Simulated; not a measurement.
# HfB4C: a trial structure relaxed, part 3 of 3

The task: take a trial cell of HfB4C to zero force and stress.

DFT PBE, scalar-relativistic, plane waves, PAW.

### Step 4. Final relaxation

The end of the coarse run is made exact in the group found at a tolerance of 0.06 Å and reduced to its primitive cell.

The input, input.yaml:

```yaml
crystal:
  lattice:
    - [0.0, 2.95548922, 2.95548922]
    - [2.95548922, 0.0, 2.95548922]
    - [2.95548922, 2.95548922, 0.0]
  atoms:
    - { symbol: Hf, position: [0.0, 0.0, 0.0] }
    - { symbol: B, position: [0.6116129391, 0.6116129391, 0.1651611828] }
    - { symbol: B, position: [0.6116129391, 0.1651611828, 0.6116129391] }
    - { symbol: B, position: [0.1651611828, 0.6116129391, 0.6116129391] }
    - { symbol: B, position: [0.6116129391, 0.6116129391, 0.6116129391] }
    - { symbol: C, position: [0.25, 0.25, 0.25] }
basis:
  ecutwfc: 420
kpoints:
  mp_grid: { grid: [12, 12, 12] }
hamiltonian:
  xc: pbe
scf:
  occupations: { method: gaussian, width: 0.1 }
output:
  forces: true
  stress: true
  eigenvalues: true
relax:
  adjacent_minimum: "off"
  f_tol: 0.01
  max_steps: 80
  cell: { stress_tol: 0.05 }
```

Command:

```bash
dft run input.yaml --threads 1 --pin off --max-ram 2560MiB --backend cpu --events-out ev --progress --plain --runs-dir out
```

The program printed:

```text
Warning: RAYON_NUM_THREADS=1 ignored (pool sized by the plan → 1); use --threads N
Engine: dft, x86_64-unknown-linux-gnu
Pseudopotentials: kind: paw
Pseudopotential: Hf, paw, valence charge 26, recommended cutoff 420 eV (normal), Hf.paw
Pseudopotential: B, paw, valence charge 3, recommended cutoff 420 eV (normal), B.paw
Pseudopotential: C, paw, valence charge 4, recommended cutoff 420 eV (normal), C.paw
Functional definition: PBE
  parameter kappa = 0.804
  parameter beta = 0.06672455060314922
  exchange = pbe_x(kappa = kappa, mu = beta*pi^2/3)
  correlation = pbe_c(beta = beta)
Crystal: 6 atoms, lattice volume = 51.632 Å³
Basis set: ecut = 420 eV, 965 PW (Γ), exchange–correlation on 60×60×60 points (8 copies of the dense FFT grid, shifted against one another)
Bands: 27, of which v1, the nominal top of the filled ones, is band 21 counted from 1 (20 counted from 0)
Symmetry: 24 space group operations
Space group: F-43m (ITA 216), of the structure as read, at distance tolerance 3.7e-5 Å
k-points: 72 of 1728 (time reversal used)
Non-local potential: Hf, projectors of the file, l = 0: 3, l = 1: 2, l = 2: 2, l = 3: 3
Non-local potential: B, projectors of the file, l = 0: 2, l = 1: 2, l = 2: 1
Non-local potential: C, projectors of the file, l = 0: 2, l = 1: 2, l = 2: 1
PAW form: soft (Blöchl's): semilocal exchange-correlation on the pseudo side does not see the compensation charge
PAW one-centre angular grid: Hf, 590 points (default); XC on 64 Gauss nodes
PAW one-centre angular grid: B, 110 points (default); XC on 64 Gauss nodes
PAW one-centre angular grid: C, 110 points (default); XC on 64 Gauss nodes
Initial density: superposition of atomic densities (neutral atoms: chi_scale 0, normalization atom), corrected by the library's trained network
Initial wavefunctions: pseudopotential atomic-orbital guess
Functional: x = pbe(κ = 0.804, μ = 0.2195149727645171), c = pbe(β = 0.06672455060314922)
SCF iter   1: F=—  HF=-16589.289045 eV  |F-HF|=—  |Δ(HF+E_count)|=         —  Δρ=1.10e-2  dr2=8.19e-2  ethr=1.77e-3  ⟨swp⟩=4.8  Hψ=7222  notcnv=0  defer=2
preconditioner: auto → Kerker (q_TF=auto, 2.636 Å⁻¹)  [metal: Δε(μ)=0.013 eV  Ē_g=14.254 eV  σ=0.100 eV  W_gap=0.07  n_scr=14 (ndim 8)  ℏωp=32.7 eV  f_vac=0.000  D(μ)=2.04/eV (n_scr^D=14)]
SCF iter   2: F=—  HF=-16589.278424 eV  |F-HF|=—  |Δ(HF+E_count)|=   1.06e-2  Δρ=6.56e-3  dr2=2.98e-2  ethr=1.95e-4  ⟨swp⟩=1.0  Hψ=2520  notcnv=0  defer=2
SCF iter   3: F=—  HF=-16589.271446 eV  |F-HF|=—  |Δ(HF+E_count)|=   6.98e-3  Δρ=5.40e-4  dr2=9.97e-5  ethr=7.10e-5  ⟨swp⟩=2.0  Hψ=2442  notcnv=0  defer=2
SCF iter   4: F=—  HF=-16589.271470 eV  |F-HF|=—  |Δ(HF+E_count)|=   2.46e-5  Δρ=2.08e-4  dr2=1.92e-5  ethr=2.37e-7  ⟨swp⟩=2.0  Hψ=3337  notcnv=0  defer=2
SCF iter   5: F=—  HF=-16589.271444 eV  |F-HF|=—  |Δ(HF+E_count)|=   2.59e-5  Δρ=7.46e-5  dr2=2.04e-6  ethr=4.57e-8  ⟨swp⟩=2.1  Hψ=3363  notcnv=0  defer=2
SCF iter   6: F=—  HF=-16589.271443 eV  |F-HF|=—  |Δ(HF+E_count)|=   1.14e-6  Δρ=2.76e-5  dr2=2.51e-7  ethr=4.87e-9  ⟨swp⟩=2.5  Hψ=3129  notcnv=0  defer=2
SCF iter   7: F=-16589.271443 eV  HF=-16589.271443 eV  |F-HF|=4.69e-9  |Δ(HF+E_count)|=   2.15e-8  Δρ=3.92e-6  dr2=6.75e-9  ethr=2.38e-10  ⟨swp⟩=8.3  Hψ=7816  notcnv=0
SCF 1 converged in 7 iterations: F = -16589.271443 eV  dr2 = 6.75e-9
relax step   1: F+E_penalty+E_count = -16589.27144311 eV  Δ(F+E_penalty+E_count) = +0.000e0 eV  max|allowed force component| = 6.492e-3 eV/Å  Δτ_max = 0.0000 Å  P = -0.321 GPa  Ω = 51.632 Å³  (7 SCF iters, dr2 threshold 1.00e-7 eV, accepted)
Crystal: 6 atoms, lattice volume = 51.554 Å³
Initial density: handed on by an earlier stage of this run
Initial wavefunctions: those handed on with the density
iter 1 solved again at ethr=7.22e-8 eV; its pass at ethr=3.10e-3 eV (dr2=3.03e-5 eV) is discarded
SCF iter   1: F=—  HF=-16589.271650 eV  |F-HF|=—  |Δ(HF+E_count)|=         —  Δρ=1.73e-4  dr2=2.93e-5  ethr=7.22e-8  ⟨swp⟩=2.0  Hψ=8463  notcnv=0
preconditioner: auto → Kerker (q_TF=auto, 2.637 Å⁻¹)  [metal: Δε(μ)=0.018 eV  Ē_g=14.235 eV  σ=0.100 eV  W_gap=0.10  n_scr=14 (ndim 8)  ℏωp=32.7 eV  f_vac=0.000  D(μ)=2.15/eV (n_scr^D=14)]
SCF iter   2: F=—  HF=-16589.271645 eV  |F-HF|=—  |Δ(HF+E_count)|=   4.53e-6  Δρ=1.00e-4  dr2=1.03e-5  ethr=6.98e-8  ⟨swp⟩=1.0  Hψ=1944  notcnv=0
iter 3 did not close the SCF: its close was put off for the readings that it lacked (scf_convergence_deferred on its scf_iter line)
SCF iter   3: F=-16589.271643 eV  HF=-16589.271643 eV  |F-HF|=5.81e-8  |Δ(HF+E_count)|=   2.20e-6  Δρ=1.27e-5  dr2=7.18e-8  ethr=2.46e-8  ⟨swp⟩=1.9  Hψ=2144  notcnv=0
iter 4 did not close the SCF: its close was put off for the readings that it lacked (scf_convergence_deferred on its scf_iter line)
SCF iter   4: F=-16589.271643 eV  HF=-16589.271643 eV  |F-HF|=8.08e-8  |Δ(HF+E_count)|=   5.81e-9  Δρ=4.90e-6  dr2=1.32e-8  ethr=1.71e-10  ⟨swp⟩=2.0  Hψ=3121  notcnv=0
iter 5 did not close the SCF: its close was put off for the readings that it lacked (scf_convergence_deferred on its scf_iter line)
SCF iter   5: F=-16589.271643 eV  HF=-16589.271643 eV  |F-HF|=1.11e-9  |Δ(HF+E_count)|=   2.73e-8  Δρ=2.34e-6  dr2=1.79e-9  ethr=3.14e-11  ⟨swp⟩=2.1  Hψ=3469  notcnv=0
SCF iter   6: F=-16589.271643 eV  HF=-16589.271643 eV  |F-HF|=5.09e-11  |Δ(HF+E_count)|=  4.73e-10  Δρ=2.86e-7  dr2=2.90e-11  ethr=4.27e-12  ⟨swp⟩=1.1  Hψ=5677  notcnv=0
SCF 2 converged in 6 iterations: F = -16589.271643 eV  dr2 = 2.90e-11
relax step   2: F+E_penalty+E_count = -16589.27164300 eV  Δ(F+E_penalty+E_count) = -1.999e-4 eV  max|allowed force component| = 2.928e-3 eV/Å  Δτ_max = 0.0002 Å  P = -0.015 GPa  Ω = 51.554 Å³  energy of the carried Pulay correction = +1.249e-4 eV  (6 SCF iters, dr2 threshold 2.57e-7 eV, accepted)
Initial wavefunctions: pseudopotential atomic-orbital guess (no wavefunctions were taken with the density)
iter 1 solved again at ethr=1.16e-8 eV; its pass at ethr=3.10e-3 eV (dr2=4.85e-6 eV) is discarded
SCF iter   1: F=—  HF=-16589.271525 eV  |F-HF|=—  |Δ(HF+E_count)|=         —  Δρ=3.99e-6  dr2=1.28e-9  ethr=1.16e-8  ⟨swp⟩=3.8  Hψ=12736  notcnv=0
preconditioner: auto → Kerker (q_TF=auto, 2.637 Å⁻¹)  [metal: Δε(μ)=0.017 eV  Ē_g=14.235 eV  σ=0.100 eV  W_gap=0.10  n_scr=14 (ndim 8)  ℏωp=32.7 eV  f_vac=0.000  D(μ)=2.16/eV (n_scr^D=14)]
SCF iter   2: F=—  HF=-16589.271527 eV  |F-HF|=—  |Δ(HF+E_count)|=   2.11e-6  Δρ=2.28e-6  dr2=5.48e-10  ethr=3.05e-12  ⟨swp⟩=2.9  Hψ=4194  notcnv=0
SCF iter   3: F=—  HF=-16589.271527 eV  |F-HF|=—  |Δ(HF+E_count)|=  6.51e-10  Δρ=1.37e-6  dr2=1.61e-10  ethr=1.31e-12  ⟨swp⟩=2.6  Hψ=3635  notcnv=0
iter 4 did not close the SCF: its close was put off for the readings that it lacked (scf_convergence_deferred on its scf_iter line)
SCF iter   4: F=-16589.271527 eV  HF=-16589.271527 eV  |F-HF|=2.18e-11  |Δ(HF+E_count)|=  4.29e-10  Δρ=3.48e-7  dr2=1.12e-11  ethr=1.00e-12  ⟨swp⟩=2.0  Hψ=3174  notcnv=0
iter 5 did not close the SCF: its close was put off for the readings that it lacked (scf_convergence_deferred on its scf_iter line)
SCF iter   5: F=-16589.271527 eV  HF=-16589.271527 eV  |F-HF|=1.09e-11  |Δ(HF+E_count)|=  2.55e-11  Δρ=5.28e-8  dr2=3.17e-13  ethr=1.00e-12  ⟨swp⟩=1.0  Hψ=1944  notcnv=0
iter 6 did not close the SCF: its close was put off for the readings that it lacked (scf_convergence_deferred on its scf_iter line)
SCF iter   6: F=-16589.271527 eV  HF=-16589.271527 eV  |F-HF|=3.64e-12  |Δ(HF+E_count)|=  7.28e-12  Δρ=5.69e-9  dr2=1.11e-14  ethr=1.00e-12  ⟨swp⟩=1.0  Hψ=1944  notcnv=0
iter 7 did not close the SCF: its close was put off for the readings that it lacked (scf_convergence_deferred on its scf_iter line)
SCF iter   7: F=-16589.271527 eV  HF=-16589.271527 eV  |F-HF|=3.64e-12  |Δ(HF+E_count)|=  3.64e-12  Δρ=1.33e-9  dr2=8.93e-16  ethr=1.00e-12  ⟨swp⟩=1.0  Hψ=1944  notcnv=0
SCF iter   8: F=-16589.271527 eV  HF=-16589.271527 eV  |F-HF|=7.28e-12  |Δ(HF+E_count)|=  3.64e-12  Δρ=2.07e-10  dr2=3.60e-17  ethr=1.00e-12  ⟨swp⟩=1.4  Hψ=4509  notcnv=0
SCF 3 converged in 8 iterations: F = -16589.271527 eV  dr2 = 3.60e-17
relax step   3: F+E_penalty+E_count = -16589.27152663 eV  Δ(F+E_penalty+E_count) = +1.164e-4 eV  max|allowed force component| = 2.907e-3 eV/Å  Δτ_max = 0.0000 Å  P = -0.017 GPa  Ω = 51.554 Å³  stress off target by 1.74e-2 GPa  SCF on the basis re-selected at this cell (its energy is not comparable with the rows above)  (8 SCF iters)
basis re-selected at this cell: Δ(F+E_penalty+E_count) = +1.164e-4 eV, ΔP = -0.003 GPa vs the last step (what re-selecting the basis moved, of the pressure what is left beyond the Pulay correction that the steps carried, after the strain that the cell walked since its last selection, with what the two solves' SCF thresholds leave and, on support functions, any second-order correction that the steps lacked; it is no measure of the basis error at this ecutwfc). This SCF's stress stands 1.74e-2 GPa from its target on what of the cell is left free (relax.cell.stress_tol is 5.00e-2 GPa) and its largest allowed force component is 2.91e-3 eV/Å (relax.f_tol is 1.00e-2 eV/Å): within both
SCF converged after 8 iterations
Free energy (F): -16589.271527 eV
Harris-Foulkes:  -16589.271527 eV  (|F-HF|=7.28e-12)
Internal energy: -16589.260739 eV  (E = F + TS)
E sigma→0 (E₀):  -16589.266133 eV
Entropy (-TS):   -0.010788 eV (-1.798 meV/atom)
Fermi energy:    15.659047 eV
--- Per-component energies (eV) ---
  E_band       = 99.292400
  E_kinetic    = 694.154553
  E_local      = -6060.604238  (includes V_loc(G=0)·N_el)
  E_nonlocal   = -1168.302942
  E_hartree    = 2853.171559
  E_xc         = -475.248568
  E_vxc        = -476.873952  (∫ρ·V_xc dr)
  E_paw        = -7340.514359  (= ΣΔE_a)
  E_vpaw       = 1404.575870  (= ΣTr[D̂ρ^β])
  E_aug_tail   = -0.000010  (compensation charges beyond the density's cutoff)
  E_ewald      = -5091.916734
  E_smearing   = -0.010788  (= −TS)
  E_closure    = -0.000000  (closes the sum)
  Σ components = -16589.271527   (vs F -16589.271527, Δ=0.00e0)
--- Forces (eV/Å), atoms counted from 1 ---
  atom   1  Hf     0.00000000     0.00000000     0.00000000
  atom   2  B      0.00290661     0.00290661    -0.00290661
  atom   3  B      0.00290661    -0.00290661     0.00290661
  atom   4  B     -0.00290661     0.00290661     0.00290661
  atom   5  B     -0.00290661    -0.00290661    -0.00290661
  atom   6  C      0.00000000     0.00000000     0.00000000
  max |Σ_I F_I| component: 5.83e-16 eV/Å
--- Stress (GPa, compression-positive) ---
       -0.017368      -0.000000      -0.000000
       -0.000000      -0.017368      -0.000000
       -0.000000      -0.000000      -0.017368
  P = ⅓ Tr σ = -0.0174 GPa (-0.174 kbar)
--- Band table (eV; the first three rows and the last of 72) ---
  k-point 0: bands = ["-44.9757", "-13.8120", "-13.8120", "-13.8120", "0.5987", "4.9830", "5.0229", "5.0229", "5.0229", "5.0507", "5.0507", "5.0507", "8.2161", "9.3679", "9.8261", "9.8261", "9.8261", "12.5035", "12.5035", "13.0407", "13.0407", "13.0407", "17.3974", "17.3974", "17.3974", "24.0694", "24.0694"]
  k-point 1: bands = ["-44.9756", "-13.8187", "-13.8129", "-13.8129", "0.6833", "4.9843", "5.0199", "5.0241", "5.0241", "5.0494", "5.0494", "5.0508", "7.9421", "8.8554", "9.8043", "9.8043", "10.3901", "12.2287", "12.2287", "13.4704", "13.4704", "13.4806", "17.1070", "17.4159", "17.4159", "23.8149", "23.8149"]
  k-point 2: bands = ["-44.9753", "-13.8369", "-13.8155", "-13.8155", "0.9316", "4.9873", "5.0111", "5.0272", "5.0272", "5.0458", "5.0458", "5.0510", "7.1881", "8.4172", "9.7183", "9.7183", "11.1212", "12.0258", "12.0258", "14.1187", "14.1187", "14.4987", "16.5208", "17.4767", "17.4767", "23.1920", "23.1920"]
  k-point 71: bands = ["-44.9737", "-13.8791", "-13.8751", "-13.8492", "3.4551", "4.2511", "5.0251", "5.0301", "5.0344", "5.0354", "5.0359", "5.0496", "5.0534", "6.4853", "7.5226", "11.0147", "12.3308", "12.8115", "13.2178", "15.7295", "16.0094", "16.3527", "17.4177", "17.6185", "20.6503", "21.0458", "21.0506"]
--- Relaxed structure (2 steps of the walk, 2 accepted, 1 SCFs on fresh bases) ---
  F+E_penalty+E_count = -16589.27152663 eV   max|allowed force component| = 2.907e-3 eV/Å   (the final SCF, on the basis selected at the relaxed cell)
  cell:  # Å, volume = 51.5544 Å³
    - [7.260905146876214e-34, 2.9540101068196973, 2.9540101068196973]
    - [2.9540101068196973, 1.1337202773192687e-33, 2.9540101068196973]
    - [2.9540101068196973, 2.9540101068196973, 1.834333931842412e-33]
  atoms:
    - { symbol: Hf, position: [3.4702112093600445e-18, 3.469446951953614e-18, 3.468682694547184e-18] }
    - { symbol: B, position: [0.6116316359176573, 0.6116316359176573, 0.16510509224702807] }
    - { symbol: B, position: [0.6116316359176573, 0.16510509224702807, 0.6116316359176572] }
    - { symbol: B, position: [0.16510509224702807, 0.6116316359176573, 0.6116316359176572] }
    - { symbol: B, position: [0.6116316359176573, 0.6116316359176573, 0.6116316359176573] }
    - { symbol: C, position: [0.25, 0.25, 0.25] }
```

Wall time 33 s (1 thread of Intel Xeon at 2.70GHz, shared host); peak memory 0.45 GiB.

Relaxation path:

| step | E - E(step 1) (eV/cell) | largest force component (eV/Å) | pressure (GPa) | volume (Å³) |
| --- | --- | --- | --- | --- |
| 1 | 0.0000 | 0.0065 | -0.32 | 51.63 |
| 2 | -0.0002 | 0.0029 | -0.01 | 51.55 |
| 3 | -0.0001 | 0.0029 | -0.02 | 51.55 |

Step 1 is the start. Step 3 repeats the geometry before it on a plane-wave basis chosen anew for that cell, so its energy need not be comparable with the rows above.

Lengths and angles in the start's conventional setting:

|  | before | after | change |
| --- | --- | --- | --- |
| a (Å) | 5.911 | 5.908 | -0.1 % |
| b (Å) | 5.911 | 5.908 | -0.1 % |
| c (Å) | 5.911 | 5.908 | -0.1 % |
| volume (Å³/atom) | 8.61 | 8.59 | -0.2 % |
| shortest distance (Å) | 1.866 | 1.865 | 0.0 % |
| space group (0.01 Å) | F-43m | F-43m | same |

The run keeps the 24 symmetry operations of the start, so it could not have lowered the symmetry.

### Step 5. A further run, with the input changed

The input, input.yaml:

```yaml
crystal:
  lattice:
    - [0.0, 2.9540101068, 2.9540101068]
    - [2.9540101068, 0.0, 2.9540101068]
    - [2.9540101068, 2.9540101068, 0.0]
  atoms:
    - { symbol: Hf, position: [0.0, 0.0, 0.0] }
    - { symbol: B, position: [0.6116316359, 0.6116316359, 0.1651050922] }
    - { symbol: B, position: [0.6116316359, 0.1651050922, 0.6116316359] }
    - { symbol: B, position: [0.1651050922, 0.6116316359, 0.6116316359] }
    - { symbol: B, position: [0.6116316359, 0.6116316359, 0.6116316359] }
    - { symbol: C, position: [0.25, 0.25, 0.25] }
basis:
  ecutwfc: 420
kpoints:
  mp_grid: { grid: [12, 12, 12] }
hamiltonian:
  xc: pbe
  hubbard: { sites: [{ species: Hf, l: d, u_eff: -5.0 }] }
scf:
  occupations: { method: gaussian, width: 0.1 }
  max_iter: 60
output:
  forces: true
  eigenvalues: true
  stress: true
```

Command:

```bash
dft run input.yaml --threads 1 --pin off --max-ram 2560MiB --backend cpu --events-out ev --progress --plain --runs-dir out
```

The program printed, shortened:

```text
Warning: RAYON_NUM_THREADS=1 ignored (pool sized by the plan → 1); use --threads N
Hf: projections on atomic orbitals take those of the free atom [Kr 4d10] 4f14 5s2 5p6 5d2 6s2, of charge +0.00 (hamiltonian.pseudopotentials.projection_atoms); the dataset's partial waves leave at most 4.9e-5 of an orbital's norm unspanned inside its sphere
[...]
  atom   4  B      0.07788905    -0.07788905    -0.07788905
  atom   5  B      0.07788905     0.07788905     0.07788905
  atom   6  C     -0.00000000     0.00000000    -0.00000000
[...]
--- Stress (GPa, compression-positive) ---
       -3.722106      -0.000000      -0.000000
        0.000000      -3.722106       0.000000
       -0.000000       0.000000      -3.722106
  P = ⅓ Tr σ = -3.7221 GPa (-37.221 kbar)
--- Band table (eV; the first three rows and the last of 72) ---
[... band rows left out ...]
[...]
Occupation matrices written to <dir>
```

Wall time 21 s (1 thread of Intel Xeon at 2.70GHz, shared host); peak memory 0.51 GiB.

### Step 6. A look at that input

The program finished normally. Convergence says nothing about whether the input makes sense.

The suspect setting: hamiltonian.hubbard.sites is [{species: Hf, l: d, u_eff: -5.0}]. 

To undo it: delete hamiltonian.hubbard.sites.

| run | ending | energy change | pressure (GPa) | gap (eV) | force (eV/Å) | cycles | time |
| --- | --- | --- | --- | --- | --- | --- | --- |
| step 4 | converged | 0 | 0.0 | 0.00 | 0.01 | - | 33 s |
| altered | converged | -918.9 meV/atom (U changed: no physical gain or loss) | -3.7 | 0.00 | 0.13 | 10 | 21 s |

Changing the Hubbard U moves the energy by -918.9 meV/atom, and the pressure goes from 0.0 to -3.7 GPa and the largest force goes from 0.01 to 0.13 eV/Å. The U term adds an energy of its own, so the shift says nothing about which run is better.

### Step 7. Summary of results

The summary covers parts 1 to 3. Changes of volume or cell count from the first structure of part 1.

| quantity | value |
| --- | --- |
| symmetry at the end (tolerance 0.05 Å) | space group F-43m (No. 216) |
| conventional cell | a = 5.908 Å, b = 5.908 Å, c = 5.908 Å, α = 90.00°, β = 90.00°, γ = 90.00° |
| volume | 8.59 Å³/atom |
| energy over the elements | +1.12 eV/atom |
| gap on the mesh | none (metal) |

**Reading.** The space group F-43m (No. 216) is kept, and the volume per atom shrinks by 15.9 % from the first guess. With a positive formation energy it can't be a ground state. No finished test with a distortion of lower symmetry is shown, so the end may be a saddle point. The runs treat Hf without spin-orbit coupling.
